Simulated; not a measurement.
# CaAlO4: from a guess to a relaxed structure, part 3 of 3

Where does this trial cell of CaAlO4 go when cell and atoms are let free?

DFT PBE, scalar-relativistic, plane waves, PAW. Earlier steps stand in the parts before.

## Step 6: Relaxation on the finer mesh

The end of the coarse run is made exact in the group found at a tolerance of 0.06 Å and reduced to its primitive cell. The moments had died out, so spin is switched off.

The input, input.yaml:

```yaml
crystal:
  lattice:
    - [0.0, 3.2243075368, 3.2243075368]
    - [3.2243075368, 0.0, 3.2243075368]
    - [3.2243075368, 3.2243075368, 0.0]
  atoms:
    - { symbol: Ca, position: [0.0, 0.0, 0.0] }
    - { symbol: Al, position: [0.75, 0.75, 0.75] }
    - { symbol: O, position: [0.3773961261, 0.3773961261, 0.3773961261] }
    - { symbol: O, position: [0.8678116216, 0.3773961261, 0.3773961261] }
    - { symbol: O, position: [0.3773961261, 0.3773961261, 0.8678116216] }
    - { symbol: O, position: [0.3773961261, 0.8678116216, 0.3773961261] }
basis:
  ecutwfc: 420
kpoints:
  mp_grid: { grid: [10, 10, 10] }
hamiltonian:
  xc: pbe
scf:
  occupations: { method: gaussian, width: 0.1 }
output:
  forces: true
  stress: true
  eigenvalues: true
  write_density: true
  write_potential: true
  elf: true
  volumetric_format: npy
relax:
  adjacent_minimum: "off"
  f_tol: 0.01
  max_steps: 80
  cell: { stress_tol: 0.05 }
```

Started as:

```bash
$ dft run input.yaml --threads 1 --pin off --max-ram 2560MiB --backend cpu --events-out ev --progress --plain --runs-dir out
```

The log of the run:

```text
Warning: RAYON_NUM_THREADS=1 ignored (pool sized by the plan → 1); use --threads N
Engine: dft, x86_64-unknown-linux-gnu
Pseudopotentials: kind: paw
Pseudopotential: Ca, paw, valence charge 10, recommended cutoff 420 eV (normal), Ca.paw
Pseudopotential: Al, paw, valence charge 3, recommended cutoff 420 eV (normal), Al.paw
Pseudopotential: O, paw, valence charge 6, recommended cutoff 420 eV (normal), O.paw
Functional definition: PBE
  parameter kappa = 0.804
  parameter beta = 0.06672455060314922
  exchange = pbe_x(kappa = kappa, mu = beta*pi^2/3)
  correlation = pbe_c(beta = beta)
Crystal: 6 atoms, lattice volume = 67.041 Å³
Basis set: ecut = 420 eV, 1363 PW (Γ), exchange–correlation on 64×64×64 points (8 copies of the dense FFT grid, shifted against one another)
Bands: 25, of which v1, the nominal top of the filled ones, is band 19 counted from 1 (18 counted from 0)
Symmetry: 24 space group operations
Space group: F-43m (ITA 216), of the structure as read, at distance tolerance 4.1e-5 Å
k-points: 47 of 1000 (time reversal used)
Non-local potential: Ca, projectors of the file, l = 0: 3, l = 1: 2, l = 2: 2
Non-local potential: Al, projectors of the file, l = 0: 2, l = 1: 2, l = 2: 1
Non-local potential: O, projectors of the file, l = 0: 2, l = 1: 2, l = 2: 1
PAW form: soft (Blöchl's): semilocal exchange-correlation on the pseudo side does not see the compensation charge
PAW one-centre angular grid: Ca, 110 points (default); XC on 64 Gauss nodes
PAW one-centre angular grid: Al, 110 points (default); XC on 64 Gauss nodes
PAW one-centre angular grid: O, 110 points (default); XC on 64 Gauss nodes
Initial density: superposition of atomic densities (neutral atoms: chi_scale 0, normalization atom), corrected by the library's trained network
Initial wavefunctions: pseudopotential atomic-orbital guess
Functional: x = pbe(κ = 0.804, μ = 0.2195149727645171), c = pbe(β = 0.06672455060314922)
SCF iter   1: F=—  HF=-4613.286872 eV  |F-HF|=—  |Δ(HF+E_count)|=         —  Δρ=1.83e-2  dr2=6.79e-2  ethr=1.77e-3  ⟨swp⟩=7.1  Hψ=5975  notcnv=0
preconditioner: auto → Kerker (q_TF=auto, 2.471 Å⁻¹)  [metal: Δε(μ)=0.032 eV  Ē_g=12.030 eV  σ=0.100 eV  W_gap=0.18  n_scr=14 (ndim 8)  ℏωp=26.8 eV  f_vac=0.000  D(μ)=3.71/eV (n_scr^D=26)]
SCF iter   2: F=—  HF=-4613.274422 eV  |F-HF|=—  |Δ(HF+E_count)|=   1.25e-2  Δρ=7.93e-3  dr2=2.17e-2  ethr=1.83e-4  ⟨swp⟩=1.0  Hψ=1551  notcnv=0
SCF iter   3: F=—  HF=-4613.269917 eV  |F-HF|=—  |Δ(HF+E_count)|=   4.50e-3  Δρ=1.59e-3  dr2=7.40e-4  ethr=5.86e-5  ⟨swp⟩=1.6  Hψ=1550  notcnv=0
SCF iter   4: F=—  HF=-4613.269795 eV  |F-HF|=—  |Δ(HF+E_count)|=   1.22e-4  Δρ=4.50e-4  dr2=2.84e-4  ethr=2.00e-6  ⟨swp⟩=2.8  Hψ=1893  notcnv=0
SCF iter   5: F=—  HF=-4613.269752 eV  |F-HF|=—  |Δ(HF+E_count)|=   4.25e-5  Δρ=1.91e-4  dr2=3.91e-5  ethr=7.67e-7  ⟨swp⟩=1.1  Hψ=1135  notcnv=0
SCF iter   6: F=—  HF=-4613.269751 eV  |F-HF|=—  |Δ(HF+E_count)|=   9.50e-7  Δρ=2.14e-5  dr2=3.95e-7  ethr=1.06e-7  ⟨swp⟩=1.7  Hψ=1443  notcnv=0
SCF iter   7: F=-4613.269751 eV  HF=-4613.269751 eV  |F-HF|=1.09e-8  |Δ(HF+E_count)|=   2.30e-8  Δρ=4.38e-6  dr2=1.69e-8  ethr=2.70e-10  ⟨swp⟩=11.6  Hψ=7620  notcnv=0
SCF 1 converged in 7 iterations: F = -4613.269751 eV  dr2 = 1.69e-8
relax step   1: F+E_penalty+E_count = -4613.26975108 eV  Δ(F+E_penalty+E_count) = +0.000e0 eV  max|allowed force component| = 1.978e-2 eV/Å  Δτ_max = 0.0000 Å  P = -0.098 GPa  Ω = 67.041 Å³  (7 SCF iters, dr2 threshold 1.00e-7 eV, accepted)
Crystal: 6 atoms, lattice volume = 66.994 Å³
Initial density: handed on by an earlier stage of this run
Initial wavefunctions: those handed on with the density
iter 1 solved again at ethr=1.13e-7 eV; its pass at ethr=3.10e-3 eV (dr2=4.19e-5 eV) is discarded
SCF iter   1: F=—  HF=-4613.270118 eV  |F-HF|=—  |Δ(HF+E_count)|=         —  Δρ=4.82e-4  dr2=4.24e-5  ethr=1.13e-7  ⟨swp⟩=1.0  Hψ=4902  notcnv=0
preconditioner: auto → Kerker (q_TF=auto, 2.471 Å⁻¹)  [metal: Δε(μ)=0.007 eV  Ē_g=12.046 eV  σ=0.100 eV  W_gap=0.04  n_scr=14 (ndim 8)  ℏωp=26.8 eV  f_vac=0.000  D(μ)=4.27/eV (n_scr^D=58)]
SCF iter   2: F=—  HF=-4613.270122 eV  |F-HF|=—  |Δ(HF+E_count)|=   4.06e-6  Δρ=2.58e-4  dr2=1.64e-5  ethr=1.13e-7  ⟨swp⟩=1.0  Hψ=1175  notcnv=0
SCF iter   3: F=—  HF=-4613.270119 eV  |F-HF|=—  |Δ(HF+E_count)|=   3.02e-6  Δρ=2.64e-5  dr2=5.81e-7  ethr=4.43e-8  ⟨swp⟩=2.7  Hψ=1806  notcnv=0
SCF iter   4: F=—  HF=-4613.270119 eV  |F-HF|=—  |Δ(HF+E_count)|=   8.06e-8  Δρ=8.29e-6  dr2=3.16e-8  ethr=1.57e-9  ⟨swp⟩=2.0  Hψ=1549  notcnv=0
iter 5 did not close the SCF: its close was put off for the readings that it lacked (scf_convergence_deferred on its scf_iter line)
SCF iter   5: F=-4613.270119 eV  HF=-4613.270119 eV  |F-HF|=3.00e-10  |Δ(HF+E_count)|=   4.37e-9  Δρ=1.23e-6  dr2=1.11e-9  ethr=8.54e-11  ⟨swp⟩=2.6  Hψ=1829  notcnv=0
SCF iter   6: F=-4613.270119 eV  HF=-4613.270119 eV  |F-HF|=9.91e-11  |Δ(HF+E_count)|=  4.46e-11  Δρ=4.19e-7  dr2=2.02e-10  ethr=3.01e-12  ⟨swp⟩=4.5  Hψ=5664  notcnv=0
SCF 2 converged in 6 iterations: F = -4613.270119 eV  dr2 = 2.02e-10
relax step   2: F+E_penalty+E_count = -4613.27011935 eV  Δ(F+E_penalty+E_count) = -3.683e-4 eV  max|allowed force component| = 3.580e-3 eV/Å  Δτ_max = 0.0016 Å  P = -0.010 GPa  Ω = 66.994 Å³  energy of the carried Pulay correction = +2.212e-4 eV  (6 SCF iters, dr2 threshold 2.45e-8 eV, accepted)
Initial wavefunctions: pseudopotential atomic-orbital guess (no wavefunctions were taken with the density)
iter 1 solved again at ethr=4.89e-6 eV; its pass at ethr=3.10e-3 eV (dr2=1.81e-3 eV) is discarded
SCF iter   1: F=—  HF=-4613.269893 eV  |F-HF|=—  |Δ(HF+E_count)|=         —  Δρ=8.44e-6  dr2=1.32e-8  ethr=4.89e-6  ⟨swp⟩=2.2  Hψ=7976  notcnv=0
eigensolver tolerance schedule: the retry pair's looser diagonalisation over-reported the residual by 137296.39 of it (diagonalisation noise at an unbounded share of the residual, at the tolerance the schedule requests for it); recorded, not acted on — ethr = c·dr2/N_el stays at c = 1.0e-1
preconditioner: auto → Kerker (q_TF=auto, 2.471 Å⁻¹)  [metal: Δε(μ)=0.007 eV  Ē_g=12.047 eV  σ=0.100 eV  W_gap=0.04  n_scr=14 (ndim 8)  ℏωp=26.8 eV  f_vac=0.000  D(μ)=4.28/eV (n_scr^D=58)]
SCF iter   2: F=—  HF=-4613.269905 eV  |F-HF|=—  |Δ(HF+E_count)|=   1.16e-5  Δρ=5.25e-6  dr2=6.16e-9  ethr=3.56e-11  ⟨swp⟩=3.3  Hψ=2885  notcnv=0
SCF iter   3: F=—  HF=-4613.269905 eV  |F-HF|=—  |Δ(HF+E_count)|=  1.16e-10  Δρ=2.93e-6  dr2=1.47e-9  ethr=1.67e-11  ⟨swp⟩=1.4  Hψ=1400  notcnv=0
iter 4 did not close the SCF: its close was put off for the readings that it lacked (scf_convergence_deferred on its scf_iter line)
SCF iter   4: F=-4613.269905 eV  HF=-4613.269905 eV  |F-HF|=4.55e-12  |Δ(HF+E_count)|=  6.39e-10  Δρ=3.14e-7  dr2=3.91e-11  ethr=3.97e-12  ⟨swp⟩=2.0  Hψ=1818  notcnv=0
iter 5 did not close the SCF: its close was put off for the readings that it lacked (scf_convergence_deferred on its scf_iter line)
SCF iter   5: F=-4613.269905 eV  HF=-4613.269905 eV  |F-HF|=1.82e-12  |Δ(HF+E_count)|=  1.55e-11  Δρ=7.22e-8  dr2=4.06e-12  ethr=1.00e-12  ⟨swp⟩=1.0  Hψ=1175  notcnv=0
iter 6 did not close the SCF: its close was put off for the readings that it lacked (scf_convergence_deferred on its scf_iter line)
SCF iter   6: F=-4613.269905 eV  HF=-4613.269905 eV  |F-HF|=9.09e-13  |Δ(HF+E_count)|=  9.09e-13  Δρ=2.41e-8  dr2=3.30e-13  ethr=1.00e-12  ⟨swp⟩=1.0  Hψ=1175  notcnv=0
iter 7 did not close the SCF: its close was put off for the readings that it lacked (scf_convergence_deferred on its scf_iter line)
SCF iter   7: F=-4613.269905 eV  HF=-4613.269905 eV  |F-HF|=9.09e-13  |Δ(HF+E_count)|=  1.82e-12  Δρ=6.99e-9  dr2=1.70e-14  ethr=1.00e-12  ⟨swp⟩=1.0  Hψ=1175  notcnv=0
SCF iter   8: F=-4613.269905 eV  HF=-4613.269905 eV  |F-HF|=9.09e-13  |Δ(HF+E_count)|=    0.00e0  Δρ=2.24e-9  dr2=1.37e-15  ethr=1.00e-12  ⟨swp⟩=2.1  Hψ=3386  notcnv=0
SCF 3 converged in 8 iterations: F = -4613.269905 eV  dr2 = 1.37e-15
relax step   3: F+E_penalty+E_count = -4613.26990452 eV  Δ(F+E_penalty+E_count) = +2.148e-4 eV  max|allowed force component| = 3.579e-3 eV/Å  Δτ_max = 0.0000 Å  P = -0.016 GPa  Ω = 66.994 Å³  stress off target by 1.63e-2 GPa  SCF on the basis re-selected at this cell (its energy is not comparable with the rows above)  (8 SCF iters)
basis re-selected at this cell: Δ(F+E_penalty+E_count) = +2.148e-4 eV, ΔP = -0.006 GPa vs the last step (what re-selecting the basis moved, of the pressure what is left beyond the Pulay correction that the steps carried, after the strain that the cell walked since its last selection, with what the two solves' SCF thresholds leave and, on support functions, any second-order correction that the steps lacked; it is no measure of the basis error at this ecutwfc). This SCF's stress stands 1.63e-2 GPa from its target on what of the cell is left free (relax.cell.stress_tol is 5.00e-2 GPa) and its largest allowed force component is 3.58e-3 eV/Å (relax.f_tol is 1.00e-2 eV/Å): within both
SCF converged after 8 iterations
Free energy (F): -4613.269905 eV
Harris-Foulkes:  -4613.269905 eV  (|F-HF|=9.09e-13)
Internal energy: -4613.248529 eV  (E = F + TS)
E sigma→0 (E₀):  -4613.259217 eV
Entropy (-TS):   -0.021375 eV (-3.563 meV/atom)
Fermi energy:    7.889190 eV
--- Per-component energies (eV) ---
  E_band       = -115.609679
  E_kinetic    = 980.540922
  E_local      = -1871.604711  (includes V_loc(G=0)·N_el)
  E_nonlocal   = 267.963332
  E_hartree    = 640.307774
  E_xc         = -467.344019
  E_vxc        = -570.371805  (∫ρ·V_xc dr)
  E_paw        = -1950.814493  (= ΣΔE_a)
  E_vpaw       = -202.761757  (= ΣTr[D̂ρ^β])
  E_aug_tail   = 0.008793  (compensation charges beyond the density's cutoff)
  E_ewald      = -2212.306127
  E_smearing   = -0.021375  (= −TS)
  E_closure    = 0.000000  (closes the sum)
  Σ components = -4613.269905   (vs F -4613.269905, Δ=0.00e0)
--- Forces (eV/Å), atoms counted from 1 ---
  atom   1  Ca     0.00000000    -0.00000000    -0.00000000
  atom   2  Al     0.00000000    -0.00000000    -0.00000000
  atom   3  O      0.00357933     0.00357933     0.00357933
  atom   4  O      0.00357933    -0.00357933    -0.00357933
  atom   5  O     -0.00357933    -0.00357933     0.00357933
  atom   6  O     -0.00357933     0.00357933    -0.00357933
  max |Σ_I F_I| component: 3.90e-17 eV/Å
--- Stress (GPa, compression-positive) ---
       -0.016278       0.000000       0.000000
        0.000000      -0.016278       0.000000
        0.000000       0.000000      -0.016278
  P = ⅓ Tr σ = -0.0163 GPa (-0.163 kbar)
--- Band table (eV; the first three rows and the last of 47) ---
  k-point 0: bands = ["-32.1648", "-13.2306", "-13.2306", "-13.2306", "-11.6044", "-8.4104", "-8.4104", "-8.4104", "1.4602", "2.7938", "2.7938", "2.7938", "3.8803", "3.8803", "5.2319", "7.8672", "7.8672", "7.8672", "8.6460", "8.6460", "8.6460", "10.8922", "10.8922", "10.8922", "14.2742"]
  k-point 1: bands = ["-32.1645", "-13.2596", "-13.2315", "-13.2315", "-11.5300", "-8.4923", "-8.4159", "-8.4159", "1.5770", "2.6574", "2.8441", "2.8441", "3.9290", "3.9290", "5.4998", "7.7379", "7.7379", "7.8706", "8.5106", "8.6289", "8.6289", "10.7543", "10.9506", "10.9506", "14.2347"]
  k-point 2: bands = ["-32.1636", "-13.3276", "-13.2337", "-13.2337", "-11.3300", "-8.7173", "-8.4303", "-8.4303", "1.8258", "2.4905", "2.9765", "2.9765", "4.0794", "4.0794", "6.0313", "7.3512", "7.3512", "7.8771", "8.1793", "8.6056", "8.6056", "10.4984", "11.1169", "11.1169", "14.1204"]
  k-point 46: bands = ["-32.1602", "-13.3769", "-13.3008", "-13.2979", "-10.3437", "-9.8367", "-8.5284", "-8.4531", "1.9622", "3.2610", "3.5327", "3.8425", "4.9974", "5.3630", "5.4628", "5.5470", "6.7867", "6.9149", "7.9048", "8.1150", "8.5940", "10.7689", "11.8595", "12.6560", "13.3832"]
--- Relaxed structure (2 steps of the walk, 2 accepted, 1 SCFs on fresh bases) ---
  F+E_penalty+E_count = -4613.26990452 eV   max|allowed force component| = 3.579e-3 eV/Å   (the final SCF, on the basis selected at the relaxed cell)
  cell:  # Å, volume = 66.9938 Å³
    - [2.292917414803016e-34, 3.22355377834798, 3.22355377834798]
    - [3.22355377834798, -1.7579033513489784e-33, 3.22355377834798]
    - [3.22355377834798, 3.22355377834798, -2.089102533487192e-33]
  atoms:
    - { symbol: Ca, position: [2.0836296815432008e-17, 2.081387955404878e-17, 2.079706660801135e-17] }
    - { symbol: Al, position: [0.7499999999999998, 0.7499999999999998, 0.7499999999999998] }
    - { symbol: O, position: [0.377541122140856, 0.377541122140856, 0.377541122140856] }
    - { symbol: O, position: [0.8673766335774316, 0.377541122140856, 0.377541122140856] }
    - { symbol: O, position: [0.377541122140856, 0.377541122140856, 0.8673766335774316] }
    - { symbol: O, position: [0.377541122140856, 0.8673766335774316, 0.377541122140856] }
```

It took 15 s on 1 thread of Intel Xeon 6975P-C (Granite Rapids), shared host; peak memory 0.44 GiB.

Step by step:

```
step  E - E(step 1) (eV/cell)  largest force component (eV/Å)  pressure (GPa)  volume (Å³)
   1                   0.0000                          0.0198           -0.10        67.04
   2                  -0.0004                          0.0036           -0.01        66.99
   3                  -0.0002                          0.0036           -0.02        66.99
```

Step 1 is the start. Step 3 repeats the geometry before it on a plane-wave basis chosen anew for that cell, so its energy need not be comparable with the rows above.

Lengths and angles in the start's conventional setting:

|  | before | after | change |
| --- | --- | --- | --- |
| a (Å) | 6.449 | 6.447 | 0.0 % |
| b (Å) | 6.449 | 6.447 | 0.0 % |
| c (Å) | 6.449 | 6.447 | 0.0 % |
| volume (Å³/atom) | 11.17 | 11.17 | -0.1 % |
| shortest distance (Å) | 2.236 | 2.233 | -0.1 % |
| space group (0.01 Å) | F-43m | F-43m | same |

The run keeps the 24 symmetry operations of the start, so it could not have lowered the symmetry.

Axes a, b and c in the maps are those of this run's conventional cell (a, b, c = 6.447, 6.447, 6.447 Å).

Density in a lattice plane of the grid's cell (edges 6.45 and 6.45 Å, at 0.122 of the third edge), which holds O.

Ten even steps from '0' (0.09 e/Å³) to '9' (6.98 e/Å³):
```
100000013431000000000000
000000037973000000000000
000000026973000000000000
000000012431000000000000
000000000000000000000000
013421000000000000000000
037962000000000000000000
037973000000000000000000
013431000000100000000000
000000000001110000000000
000000000000100000013431
000000000000000000037973
000000000000000000026973
000000000000000000012431
000000000000000000000000
000000000000013421000000
000000000000037962000000
000000000000037973000000
100000000000013431000000
110000000000000000000001
```
Columns run along the first of these edges and rows up along the second, over one cell in 24 and 20 even steps from the bottom left corner. Atoms in the plane (fractional): O at (0.38, 0.88), O at (0.88, 0.38), O at (0.12, 0.62), O at (0.62, 0.12).

ELF in the same plane.

Values, 12 rows by 12 columns:
```
0.44 0.16 0.06 0.71 0.77 0.68 0.57 0.08 0.14 0.23 0.12 0.20
0.04 0.06 0.07 0.54 0.71 0.77 0.70 0.14 0.34 0.59 0.50 0.12
0.31 0.71 0.54 0.08 0.54 0.71 0.31 0.23 0.59 0.63 0.59 0.23
0.71 0.76 0.71 0.54 0.07 0.06 0.05 0.11 0.50 0.59 0.34 0.14
0.56 0.67 0.76 0.71 0.06 0.16 0.44 0.19 0.11 0.23 0.14 0.08
0.10 0.56 0.71 0.31 0.04 0.44 0.77 0.44 0.05 0.31 0.70 0.57
0.57 0.08 0.14 0.23 0.12 0.20 0.44 0.16 0.06 0.71 0.77 0.68
0.70 0.14 0.34 0.59 0.50 0.12 0.04 0.06 0.07 0.54 0.71 0.77
0.31 0.23 0.59 0.63 0.59 0.23 0.31 0.71 0.54 0.08 0.54 0.71
0.05 0.11 0.50 0.59 0.34 0.14 0.71 0.76 0.71 0.54 0.07 0.06
0.44 0.19 0.11 0.23 0.14 0.08 0.56 0.67 0.76 0.71 0.06 0.16
0.77 0.44 0.05 0.31 0.70 0.57 0.10 0.56 0.71 0.31 0.04 0.44
```
Columns run along the first of these edges and rows up along the second, over one cell in 12 and 12 even steps from the bottom left corner. Atoms in the plane (fractional): O at (0.38, 0.88), O at (0.88, 0.38), O at (0.12, 0.62), O at (0.62, 0.12).

Both are smooth fields of the valence electrons: close to the nuclei they are not physical.

The highest ELF values outside the cores: 0.87 beside O, off the lines to its neighbours, 0.6 Å from O; 0.67 on the Al–Ca line, 0.9 Å from Al.

## Step 7: Summary of results

This closing draws on all 3 parts. Changes of volume or cell count from the first structure of part 1.

| quantity | value |
| --- | --- |
| symmetry at the end (tolerance 0.05 Å) | space group F-43m (No. 216) |
| conventional cell | a = 6.447 Å, b = 6.447 Å, c = 6.447 Å, α = 90.00°, β = 90.00°, γ = 90.00° |
| volume | 11.17 Å³/atom |
| energy over the elements (uncorrected; H, N, O, F and Cl as molecules) | +0.16 eV/atom |
| gap on the mesh | none (metal) |

**Reading.** The space group F-43m (No. 216) is kept, and the volume per atom shrinks by 9.3 % from the first guess. The formation energy is positive, so the separate elements lie lower. No finished test with a distortion of lower symmetry is shown, so the end may be a saddle point. Some metallic runs here have no spin polarisation while others do, so their energies compare only roughly. Other magnetic orders were not searched.
